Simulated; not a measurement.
# SiO2: a relaxation, part 2 of 3

The task: find the equilibrium cell of SiO2.

DFT PBEsol, scalar-relativistic, plane waves, PAW. Earlier steps stand in the parts before.

**3. Relaxing cell and atoms**

input.yaml

```yaml
crystal:
  lattice:
    - [3.9755720963, 2.29529762, 2.6165425814]
    - [-3.9755720963, 2.29529762, 2.6165425814]
    - [0.0, -4.59059524, 2.6165425814]
  atoms:
    - { symbol: Si, position: [0.71567092, 0.28432908, 0.5] }
    - { symbol: Si, position: [0.5, 0.71567092, 0.28432908] }
    - { symbol: Si, position: [0.28432908, 0.5, 0.71567092] }
    - { symbol: O, position: [0.30948823, 0.69051177, 0.5] }
    - { symbol: O, position: [0.5, 0.30948823, 0.69051177] }
    - { symbol: O, position: [0.69051177, 0.5, 0.30948823] }
    - { symbol: O, position: [0.0, 0.33351834, 0.66648167] }
    - { symbol: O, position: [0.66648167, 0.0, 0.33351834] }
    - { symbol: O, position: [0.33351834, 0.66648167, 0.0] }
basis:
  ecutwfc: 420
kpoints:
  mp_grid: { grid: [6, 6, 6] }
hamiltonian:
  xc: pbesol
scf:
  occupations: { method: gaussian, width: 0.02 }
output:
  forces: true
  stress: true
  eigenvalues: true
  write_density: true
  write_potential: true
  elf: true
  volumetric_format: npy
relax:
  adjacent_minimum: "off"
  f_tol: 0.005
  max_steps: 80
  cell: { stress_tol: 0.05 }
```

Launch:

```console
> dft run input.yaml --threads 2 --pin off --max-ram 5120MiB --backend cpu --events-out ev --progress --plain --runs-dir out
```

Output:

```text
Warning: RAYON_NUM_THREADS=2 ignored (pool sized by the plan → 2); use --threads N
Engine: dft, x86_64-unknown-linux-gnu
Pseudopotentials: kind: paw
Pseudopotential: Si, paw, valence charge 4, recommended cutoff 420 eV (normal), Si.paw
Pseudopotential: O, paw, valence charge 6, recommended cutoff 420 eV (normal), O.paw
Functional definition: PBEsol
  exchange = pbesol_x
  correlation = pbesol_c
Crystal: 9 atoms, lattice volume = 143.258 Å³
Basis set: ecut = 420 eV, 2799 PW (Γ), exchange–correlation on 72×72×72 points (8 copies of the dense FFT grid, shifted against one another)
Bands: 33, of which v1, the nominal top of the filled ones, is band 24 counted from 1 (23 counted from 0)
Symmetry: 6 space group operations
Space group: R32 (ITA 155), of the structure as read, at distance tolerance 5.2e-5 Å
k-points: 32 of 216 (time reversal used)
Non-local potential: Si, projectors of the file, l = 0: 2, l = 1: 2, l = 2: 2
Non-local potential: O, projectors of the file, l = 0: 2, l = 1: 2, l = 2: 1
PAW form: soft (Blöchl's): semilocal exchange-correlation on the pseudo side does not see the compensation charge
PAW frozen core: Si, regenerated for the run's functional, and the local potential with it (the file was generated under x = pbe(κ = 0.804, μ = 0.2195149727645171), c = pbe(β = 0.06672455060314922))
PAW frozen core: O, regenerated for the run's functional, and the local potential with it (the file was generated under x = pbe(κ = 0.804, μ = 0.2195149727645171), c = pbe(β = 0.06672455060314922))
PAW one-centre angular grid: Si, 110 points (default); XC on 64 Gauss nodes
PAW one-centre angular grid: O, 110 points (default); XC on 64 Gauss nodes
Initial density: superposition of atomic densities (neutral atoms: chi_scale 0, normalization atom), corrected by the library's trained network
Initial wavefunctions: pseudopotential atomic-orbital guess
Functional: x = pbesol(κ = 0.804, μ = 0.12345679012345678), c = pbesol(β = 0.046)
SCF iter   1: F=—  HF=-5239.663342 eV  |F-HF|=—  |Δ(HF+E_count)|=         —  Δρ=1.11e-2  dr2=1.33e-1  ethr=1.77e-3  ⟨swp⟩=8.1  Hψ=5876  notcnv=0  defer=2
preconditioner: auto → Resta (q_TF=auto, 2.274 Å⁻¹)  ε∞=2.7  [insulator: Δε(μ)=5.588 eV  Ē_g=16.448 eV  σ=0.020 eV  W_gap=1.00  n_scr=24 (ndim 8)  ℏωp=21.5 eV  f_vac=0.297  D(μ)=0.00/eV (n_scr^D=0)  ε∞_Penn≈2.7]
SCF iter   2: F=—  HF=-5239.625623 eV  |F-HF|=—  |Δ(HF+E_count)|=   3.77e-2  Δρ=1.78e-3  dr2=1.88e-3  ethr=2.77e-4  ⟨swp⟩=2.8  Hψ=2096  notcnv=0  defer=91
SCF iter   3: F=—  HF=-5239.625932 eV  |F-HF|=—  |Δ(HF+E_count)|=   3.09e-4  Δρ=6.99e-4  dr2=4.87e-4  ethr=3.92e-6  ⟨swp⟩=2.0  Hψ=1737  notcnv=0  defer=91
SCF iter   4: F=—  HF=-5239.626301 eV  |F-HF|=—  |Δ(HF+E_count)|=   3.69e-4  Δρ=1.41e-4  dr2=2.90e-5  ethr=1.02e-6  ⟨swp⟩=2.0  Hψ=1541  notcnv=0  defer=91
SCF iter   5: F=—  HF=-5239.626029 eV  |F-HF|=—  |Δ(HF+E_count)|=   2.71e-4  Δρ=7.74e-5  dr2=7.23e-6  ethr=6.05e-8  ⟨swp⟩=2.0  Hψ=1546  notcnv=0  defer=91
SCF iter   6: F=—  HF=-5239.626030 eV  |F-HF|=—  |Δ(HF+E_count)|=   4.39e-7  Δρ=1.66e-5  dr2=4.85e-7  ethr=1.51e-8  ⟨swp⟩=2.0  Hψ=1509  notcnv=0  defer=91
SCF iter   7: F=-5239.626030 eV  HF=-5239.626030 eV  |F-HF|=2.97e-8  |Δ(HF+E_count)|=   3.83e-7  Δρ=2.88e-6  dr2=1.85e-8  ethr=2.08e-10  ⟨swp⟩=15.9  Hψ=8246  notcnv=0
SCF 1 converged in 7 iterations: F = -5239.626030 eV  dr2 = 1.85e-8
relax step   1: F+E_penalty+E_count = -5239.62603011 eV  Δ(F+E_penalty+E_count) = +0.000e0 eV  max|allowed force component| = 2.603e-1 eV/Å  Δτ_max = 0.0000 Å  P = +1.979 GPa  Ω = 143.258 Å³  (7 SCF iters, dr2 threshold 1.00e-7 eV, accepted)
Crystal: 9 atoms, lattice volume = 144.142 Å³
Initial density: handed on by an earlier stage of this run
Initial wavefunctions: those handed on with the density
iter 1 solved again at ethr=5.07e-6 eV; its pass at ethr=3.10e-3 eV (dr2=2.43e-3 eV) is discarded
SCF iter   1: F=—  HF=-5239.633257 eV  |F-HF|=—  |Δ(HF+E_count)|=         —  Δρ=1.25e-3  dr2=2.05e-3  ethr=5.07e-6  ⟨swp⟩=3.9  Hψ=4887  notcnv=0  defer=1
preconditioner: auto → Resta (q_TF=auto, 2.271 Å⁻¹)  ε∞=2.7  [insulator: Δε(μ)=5.687 eV  Ē_g=16.493 eV  σ=0.020 eV  W_gap=1.00  n_scr=24 (ndim 8)  ℏωp=21.4 eV  f_vac=0.294  D(μ)=0.00/eV (n_scr^D=0)  ε∞_Penn≈2.7]
SCF iter   2: F=—  HF=-5239.632630 eV  |F-HF|=—  |Δ(HF+E_count)|=   6.27e-4  Δρ=4.07e-4  dr2=2.08e-4  ethr=4.27e-6  ⟨swp⟩=2.0  Hψ=1698  notcnv=0
SCF iter   3: F=—  HF=-5239.632275 eV  |F-HF|=—  |Δ(HF+E_count)|=   3.55e-4  Δρ=1.77e-4  dr2=6.16e-5  ethr=4.34e-7  ⟨swp⟩=2.0  Hψ=1666  notcnv=0
SCF iter   4: F=—  HF=-5239.632263 eV  |F-HF|=—  |Δ(HF+E_count)|=   1.28e-5  Δρ=2.86e-5  dr2=2.16e-6  ethr=1.28e-7  ⟨swp⟩=3.0  Hψ=2010  notcnv=0
SCF iter   5: F=-5239.632264 eV  HF=-5239.632264 eV  |F-HF|=5.34e-8  |Δ(HF+E_count)|=   1.12e-6  Δρ=9.02e-6  dr2=1.39e-7  ethr=1.87e-9  ⟨swp⟩=12.9  Hψ=8662  notcnv=0
SCF 2 converged in 5 iterations: F = -5239.632264 eV  dr2 = 1.39e-7
relax step   2: F+E_penalty+E_count = -5239.63226383 eV  Δ(F+E_penalty+E_count) = -6.234e-3 eV  max|allowed force component| = 1.700e-1 eV/Å  Δτ_max = 0.0023 Å  P = +1.063 GPa  Ω = 144.142 Å³  energy of the carried Pulay correction = -2.852e-3 eV  (5 SCF iters, dr2 threshold 9.00e-7 eV, accepted)
Crystal: 9 atoms, lattice volume = 145.178 Å³
Basis set: ecut = 420 eV, 2829 PW (Γ), exchange–correlation on 72×72×72 points (8 copies of the dense FFT grid, shifted against one another)
iter 1 solved again at ethr=7.82e-6 eV; its pass at ethr=3.10e-3 eV (dr2=3.75e-3 eV) is discarded
SCF iter   1: F=—  HF=-5239.635016 eV  |F-HF|=—  |Δ(HF+E_count)|=         —  Δρ=1.57e-3  dr2=3.24e-3  ethr=7.82e-6  ⟨swp⟩=4.0  Hψ=5122  notcnv=0  defer=1
preconditioner: auto → Resta (q_TF=auto, 2.269 Å⁻¹)  ε∞=2.7  [insulator: Δε(μ)=5.646 eV  Ē_g=16.427 eV  σ=0.020 eV  W_gap=1.00  n_scr=24 (ndim 8)  ℏωp=21.4 eV  f_vac=0.297  D(μ)=0.00/eV (n_scr^D=0)  ε∞_Penn≈2.7]
SCF iter   2: F=—  HF=-5239.634029 eV  |F-HF|=—  |Δ(HF+E_count)|=   9.87e-4  Δρ=5.11e-4  dr2=3.50e-4  ethr=6.74e-6  ⟨swp⟩=2.0  Hψ=1912  notcnv=0
SCF iter   3: F=—  HF=-5239.633599 eV  |F-HF|=—  |Δ(HF+E_count)|=   4.30e-4  Δρ=2.21e-4  dr2=9.85e-5  ethr=7.29e-7  ⟨swp⟩=2.0  Hψ=1588  notcnv=0
SCF iter   4: F=—  HF=-5239.633579 eV  |F-HF|=—  |Δ(HF+E_count)|=   2.02e-5  Δρ=3.91e-5  dr2=3.88e-6  ethr=2.05e-7  ⟨swp⟩=3.0  Hψ=2126  notcnv=0
SCF iter   5: F=-5239.633580 eV  HF=-5239.633581 eV  |F-HF|=1.37e-7  |Δ(HF+E_count)|=   1.67e-6  Δρ=1.98e-5  dr2=4.96e-7  ethr=1.87e-9  ⟨swp⟩=13.1  Hψ=8882  notcnv=0
SCF 3 converged in 5 iterations: F = -5239.633580 eV  dr2 = 4.96e-7
relax step   3: F+E_penalty+E_count = -5239.63358041 eV  Δ(F+E_penalty+E_count) = -1.317e-3 eV  max|allowed force component| = 4.030e-2 eV/Å  Δτ_max = 0.0038 Å  P = -0.034 GPa  Ω = 145.178 Å³  energy of the carried Pulay correction = -6.174e-3 eV  (5 SCF iters, dr2 threshold 9.00e-7 eV, accepted)
[... 10 lines left out ...]
relax step   4: F+E_penalty+E_count = -5239.63474570 eV  Δ(F+E_penalty+E_count) = -1.165e-3 eV  max|allowed force component| = 3.639e-3 eV/Å  Δτ_max = 0.0034 Å  P = +0.003 GPa  Ω = 144.909 Å³  energy of the carried Pulay correction = -5.313e-3 eV  (5 SCF iters, dr2 threshold 1.01e-7 eV, accepted)
[... 10 lines left out ...]
relax step   5: F+E_penalty+E_count = -5239.64048161 eV  Δ(F+E_penalty+E_count) = -5.736e-3 eV  max|allowed force component| = 3.616e-3 eV/Å  Δτ_max = 0.0000 Å  P = +0.073 GPa  Ω = 144.909 Å³  stress off target by 7.57e-2 GPa  SCF on the basis re-selected at this cell (its energy is not comparable with the rows above)  (6 SCF iters)
[... 11 lines left out ...]
relax step   6: F+E_penalty+E_count = -5239.64003811 eV  Δ(F+E_penalty+E_count) = +4.435e-4 eV  max|allowed force component| = 3.953e-4 eV/Å  Δτ_max = 0.0010 Å  P = +0.004 GPa  Ω = 145.058 Å³  energy of the carried Pulay correction = -4.802e-4 eV  (6 SCF iters, dr2 threshold 1.43e-8 eV, accepted)
iter 1 solved again at ethr=5.04e-7 eV; its pass at ethr=3.10e-3 eV (dr2=2.42e-4 eV) is discarded
SCF iter   1: F=—  HF=-5239.640766 eV  |F-HF|=—  |Δ(HF+E_count)|=         —  Δρ=4.45e-5  dr2=8.63e-8  ethr=5.04e-7  ⟨swp⟩=3.6  Hψ=8640  notcnv=0
eigensolver tolerance schedule: the retry pair's looser diagonalisation over-reported the residual by 2801.74 of it (diagonalisation noise at 0.84 of the residual, at the tolerance the schedule requests for it); recorded, not acted on — ethr = c·dr2/N_el stays at c = 1.0e-1
preconditioner: auto → Resta (q_TF=auto, 2.269 Å⁻¹)  ε∞=2.7  [insulator: Δε(μ)=5.652 eV  Ē_g=16.440 eV  σ=0.020 eV  W_gap=1.00  n_scr=24 (ndim 8)  ℏωp=21.4 eV  f_vac=0.294  D(μ)=0.00/eV (n_scr^D=0)  ε∞_Penn≈2.7]
SCF iter   2: F=—  HF=-5239.640570 eV  |F-HF|=—  |Δ(HF+E_count)|=   1.96e-4  Δρ=2.27e-5  dr2=2.72e-8  ethr=1.80e-10  ⟨swp⟩=3.2  Hψ=2506  notcnv=0
SCF iter   3: F=—  HF=-5239.640626 eV  |F-HF|=—  |Δ(HF+E_count)|=   5.66e-5  Δρ=5.77e-6  dr2=9.34e-9  ethr=5.66e-11  ⟨swp⟩=3.0  Hψ=2008  notcnv=0
SCF iter   4: F=—  HF=-5239.640629 eV  |F-HF|=—  |Δ(HF+E_count)|=   3.25e-6  Δρ=9.88e-7  dr2=3.25e-10  ethr=1.95e-11  ⟨swp⟩=2.0  Hψ=1629  notcnv=0
SCF iter   5: F=-5239.640630 eV  HF=-5239.640630 eV  |F-HF|=3.45e-10  |Δ(HF+E_count)|=   8.25e-8  Δρ=1.42e-7  dr2=1.56e-11  ethr=1.00e-12  ⟨swp⟩=8.9  Hψ=6099  notcnv=0
SCF 7 converged in 5 iterations: F = -5239.640630 eV  dr2 = 1.56e-11
relax step   7: F+E_penalty+E_count = -5239.64062957 eV  Δ(F+E_penalty+E_count) = -5.915e-4 eV  max|allowed force component| = 4.043e-4 eV/Å  Δτ_max = 0.0000 Å  P = +0.007 GPa  Ω = 145.058 Å³  stress off target by 9.95e-3 GPa  SCF on the basis re-selected at this cell (its energy is not comparable with the rows above)  (5 SCF iters)
basis re-selected at this cell: Δ(F+E_penalty+E_count) = -5.915e-4 eV, ΔP = +0.003 GPa vs the last step (what re-selecting the basis moved, of the pressure what is left beyond the Pulay correction that the steps carried, after the strain that the cell walked since its last selection, with what the two solves' SCF thresholds leave and, on support functions, any second-order correction that the steps lacked; it is no measure of the basis error at this ecutwfc). This SCF's stress stands 9.95e-3 GPa from its target on what of the cell is left free (relax.cell.stress_tol is 5.00e-2 GPa) and its largest allowed force component is 4.04e-4 eV/Å (relax.f_tol is 5.00e-3 eV/Å): within both
WARN: The input density's exchange-correlation potential varies sharply where the density is thin. Do not read a vacuum level from v_tot or v_xc, or from such a field of the output density. On a cell that repeats whose density bears no net charge and no dipole along the vacuum's axis use v_es (v_loc + v_h of the components); under efield.dipole_correction with no amplitude use v_es + v_field, which holds any external_charges[].barrier, or the levels of the report's work_function block, which leave it out; under a non-zero efield.amplitude the vacuum is tilted and has no level; on a cell that repeats and bears such a dipole with no correction it is tilted too, and efield.dipole_correction with no amplitude gives each side of its ramp a level where efield: is served; in a cell that repeats whose density bears a net charge (total_charge, or a fill off its count) it is curved and has none; of a slab under crystal.periodic whose density bears no net charge use v_es, which has a level on each side, short of where the two are joined; of another it falls or rises all the way out and has none; of a slab beside external_charges read slab_vacuum_level instead, which it has where they leave it neutral. The grid or the basis barely resolves most such structure, and the values can differ between equally converged runs; as a rule a tighter scf.convergence.dr2_threshold does not remove it. Where the density itself ripples (under the LDA too) a higher basis.ecutwfc lessens it. The files hold the spikes' plane waves up to the density's cutoff. Files: v_tot and the like, and their columns of v_z.tsv (output.write_potential); v_xc and the like, and their columns of v_comp_z.tsv (output.write_potential_components); where files of the output density stand in their place, no point of their own thin density is over the threshold below, and this is of outcome.potential() and, of a run that writes arrays (npy), the arrays of these names. Measured: with its Gaussian average of σ = 0.25 Å subtracted twice, the exchange-correlation potential is over 0.1 eV at 24 of the grid points where the equally averaged density (valence and model cores) is under 1e-3 e/Å³, and 2.98 eV at the most among them, at an averaged density of 9.2e-4 e/Å³. See output.write_potential in the manual, Limitations
SCF converged after 5 iterations
Free energy (F): -5239.640630 eV
Harris-Foulkes:  -5239.640630 eV  (|F-HF|=3.45e-10)
Internal energy: -5239.640630 eV  (E = F + TS)
E sigma→0 (E₀):  -5239.640630 eV
Fermi energy:    3.006053 eV
--- Per-component energies (eV) ---
  E_band       = -314.259694
  E_kinetic    = 1201.923589
  E_local      = -3843.371989  (includes V_loc(G=0)·N_el)
  E_nonlocal   = 362.857489
  E_hartree    = 1449.577865
  E_xc         = -604.465793
  E_vxc        = -705.681777  (∫ρ·V_xc dr)
  E_paw        = -2417.332122  (= ΣΔE_a)
  E_vpaw       = -229.158045  (= ΣTr[D̂ρ^β])
  E_aug_tail   = 0.015434  (compensation charges beyond the density's cutoff)
  E_ewald      = -1389.151513
  E_core_change = 0.306409  (= ΣΔE_core)
  E_smearing   = -0.000000  (= −TS)
  E_closure    = 0.000000  (closes the sum)
  Σ components = -5239.640630   (vs F -5239.640630, Δ=0.00e0)
--- Forces (eV/Å), atoms counted from 1 ---
  atom   1  Si    -0.00025951     0.00000000    -0.00000000
  atom   2  Si     0.00012976    -0.00022475    -0.00000000
  atom   3  Si     0.00012976     0.00022475     0.00000000
  atom   4  O      0.00040426     0.00000000     0.00000000
  atom   5  O     -0.00020213     0.00035010     0.00000000
  atom   6  O     -0.00020213    -0.00035010    -0.00000000
  atom   7  O      0.00003324    -0.00005758     0.00000000
  atom   8  O      0.00003324     0.00005758    -0.00000000
  atom   9  O     -0.00006649    -0.00000000    -0.00000000
  max |Σ_I F_I| component: 1.03e-16 eV/Å
--- Stress (GPa, compression-positive) ---
        0.009949      -0.000000      -0.000000
       -0.000000       0.009949       0.000000
       -0.000000       0.000000       0.000475
  P = ⅓ Tr σ = 0.0068 GPa (0.068 kbar)
--- Band table (eV; the first three rows and the last of 32) ---
  k-point 0: bands = ["-19.0480", "-17.4780", "-17.4780", "-17.0586", "-16.9153", "-16.9153", "-8.0654", "-8.0654", "-5.4203", "-4.7194", "-4.7194", "-4.3534", "-3.5602", "-2.3852", "-2.3852", "-1.6008", "-1.5475", "-1.5475", "-1.4751", "-0.6873", "-0.6873", "-0.1871", "-0.1871", "0.1795", "5.8326", "9.3298", "9.4392", "9.4392", "9.4512", "10.2695", "10.2695", "11.1061", "11.1961"]
  k-point 1: bands = ["-19.0008", "-17.7103", "-17.3259", "-17.0429", "-16.9442", "-16.8826", "-8.3444", "-7.6471", "-5.4154", "-4.8146", "-4.6756", "-4.3931", "-3.5460", "-2.4293", "-2.3111", "-1.7552", "-1.5554", "-1.5370", "-1.4214", "-0.7271", "-0.6709", "-0.3793", "-0.0534", "0.1135", "6.0928", "9.1219", "9.2968", "9.5632", "9.6847", "10.2439", "10.4939", "11.0109", "11.1906"]
  k-point 2: bands = ["-18.8840", "-17.9621", "-17.2589", "-16.9997", "-16.9588", "-16.8701", "-8.4956", "-7.1616", "-5.4397", "-4.9471", "-4.6610", "-4.4821", "-3.5212", "-2.4707", "-2.2180", "-2.0105", "-1.5112", "-1.4840", "-1.4084", "-0.7846", "-0.7033", "-0.5738", "-0.0707", "0.1008", "6.7570", "8.6296", "9.0103", "9.6696", "10.0745", "10.4094", "10.9186", "11.1333", "11.3445"]
  k-point 31: bands = ["-18.1845", "-18.1018", "-18.1018", "-16.9690", "-16.8809", "-16.8809", "-7.2649", "-6.5016", "-6.5016", "-5.3065", "-4.6167", "-4.6167", "-3.5034", "-2.6527", "-2.1585", "-2.1585", "-1.8937", "-0.9563", "-0.9563", "-0.8320", "-0.8320", "-0.8057", "-0.6139", "-0.6139", "8.9710", "9.3062", "9.4828", "9.4828", "10.3057", "10.3057", "10.9566", "11.0079", "11.9882"]
--- Relaxed structure (5 steps of the walk, 5 accepted, 2 SCFs on fresh bases) ---
  F+E_penalty+E_count = -5239.64062957 eV   max|allowed force component| = 4.043e-4 eV/Å   (the final SCF, on the basis selected at the relaxed cell)
  cell:  # Å, volume = 145.0583 Å³
    - [3.9972591551537686, 2.3078186492487247, 2.620760005230743]
    - [-3.9972591551537686, 2.3078186492487247, 2.620760005230743]
    - [1.853484663222641e-18, -4.615637298497449, 2.620760005230743]
  atoms:
    - { symbol: Si, position: [0.7148240460629756, 0.2851759539370244, 0.5] }
    - { symbol: Si, position: [0.5, 0.7148240460629756, 0.28517595393702444] }
    - { symbol: Si, position: [0.2851759539370244, 0.5, 0.7148240460629756] }
    - { symbol: O, position: [0.30897125148596516, 0.6910287485140351, 0.5] }
    - { symbol: O, position: [0.5000000000000001, 0.30897125148596527, 0.691028748514035] }
    - { symbol: O, position: [0.691028748514035, 0.5, 0.3089712514859653] }
    - { symbol: O, position: [-5.551115123125783e-17, 0.333611238099063, 0.666388761900937] }
    - { symbol: O, position: [0.6663887619009372, -5.551115123125783e-17, 0.3336112380990629] }
    - { symbol: O, position: [0.3336112380990629, 0.666388761900937, 5.551115123125783e-17] }
```

It took 39 s on 2 threads of Intel Xeon at 2.60GHz (Ice Lake), shared host; peak memory 0.47 GiB.

Relaxation path:

| step | energy from step 1 (eV/cell) | largest force component (eV/Å) | pressure (GPa) | volume (Å³) |
| --- | --- | --- | --- | --- |
| 1 | 0.0000 | 0.2603 | 1.98 | 143.26 |
| 2 | -0.0062 | 0.1700 | 1.06 | 144.14 |
| 3 | -0.0075 | 0.0403 | -0.03 | 145.18 |
| 4 | -0.0087 | 0.0036 | 0.00 | 144.91 |
| 5 | -0.0145 | 0.0036 | 0.07 | 144.91 |
| 6 | -0.0140 | 0.0004 | 0.00 | 145.06 |
| 7 | -0.0146 | 0.0004 | 0.01 | 145.06 |

Step 1 is the start. Steps 5, 7 each repeat the geometry before them on a plane-wave basis chosen anew, so the energy can jump there without any move.

Lengths and angles in the start's conventional setting:

|  | before | after | change |
| --- | --- | --- | --- |
| a (Å) | 7.951 | 7.995 | +0.5 % |
| b (Å) | 7.951 | 7.995 | +0.5 % |
| c (Å) | 7.850 | 7.862 | +0.2 % |
| volume (Å³/atom) | 15.92 | 16.12 | +1.3 % |
| shortest distance (Å) | 1.608 | 1.616 | +0.5 % |
| space group (0.01 Å) | R32 | R32 | same |

The run keeps the 6 symmetry operations of the start, so it could not have lowered the symmetry.

The maps below are laid out on this run's own conventional cell (a, b, c = 7.995, 7.995, 7.862 Å).

Density in a lattice plane of the grid's cell (edges 7.99 and 7.99 Å, at 0.167 of the third edge), which holds Si and O.

Ten even steps from ' ' (0.00 e/Å³) to '@' (7.20 e/Å³):
```
                          ......                
                      ..==##++..                
                    ..==@@@@==                  
            ..      ..==**--..                  
      ..::--..        ......                    
    ::**%%++..                                  
  ..++@@##::                                    
  ..--==::          ..                          
    ....      ..::==::..                        
            ..++@@##--                          
          ..--##@@==..                          
          ..::--::                              
                                                
                                                
                                                
                                                
                                                
                                                
                                                
                                                
```
Columns run along the first of these edges and rows up along the second, over one cell in 24 and 20 even steps from the bottom left corner. Atoms in the plane (fractional): Si at (0.55, 0.67), Si at (0.33, 0.88), Si at (0.12, 0.45), O at (0.14, 0.67), O at (0.33, 0.48), O at (0.52, 0.86).

ELF in the same plane.

Ten even steps from '0' (0.00) to '9' (0.87):
```
000001221015899984000000
000001102159879972000000
000012111398449830000000
002478842688799511000000
147999962478983011100000
589858830135311121000001
899468610122121221000003
899997225787201210000015
689962488999411100000013
243105984697200000000001
101328966985100000000000
210048999962000000000001
221136898620000000000011
221113553100000000000001
110001100000000000000000
000000000000000000000000
000000000000000000000000
000000000000000000000000
000000001111002342000000
000000112211257874100000
```
Columns run along the first of these edges and rows up along the second, over one cell in 24 and 20 even steps from the bottom left corner. Atoms in the plane (fractional): Si at (0.55, 0.67), Si at (0.33, 0.88), Si at (0.12, 0.45), O at (0.14, 0.67), O at (0.33, 0.48), O at (0.52, 0.86).

Both are smooth fields of the valence electrons: close to the nuclei they are not physical.

Outside the cores ELF peaks at 0.87 beside O, off the lines to its neighbours, 0.7 Å from O; 0.86 in the shell around O, 0.6 Å from O; 0.86 on the O–Si line, 0.7 Å from O.

[end of part 2 of 3]
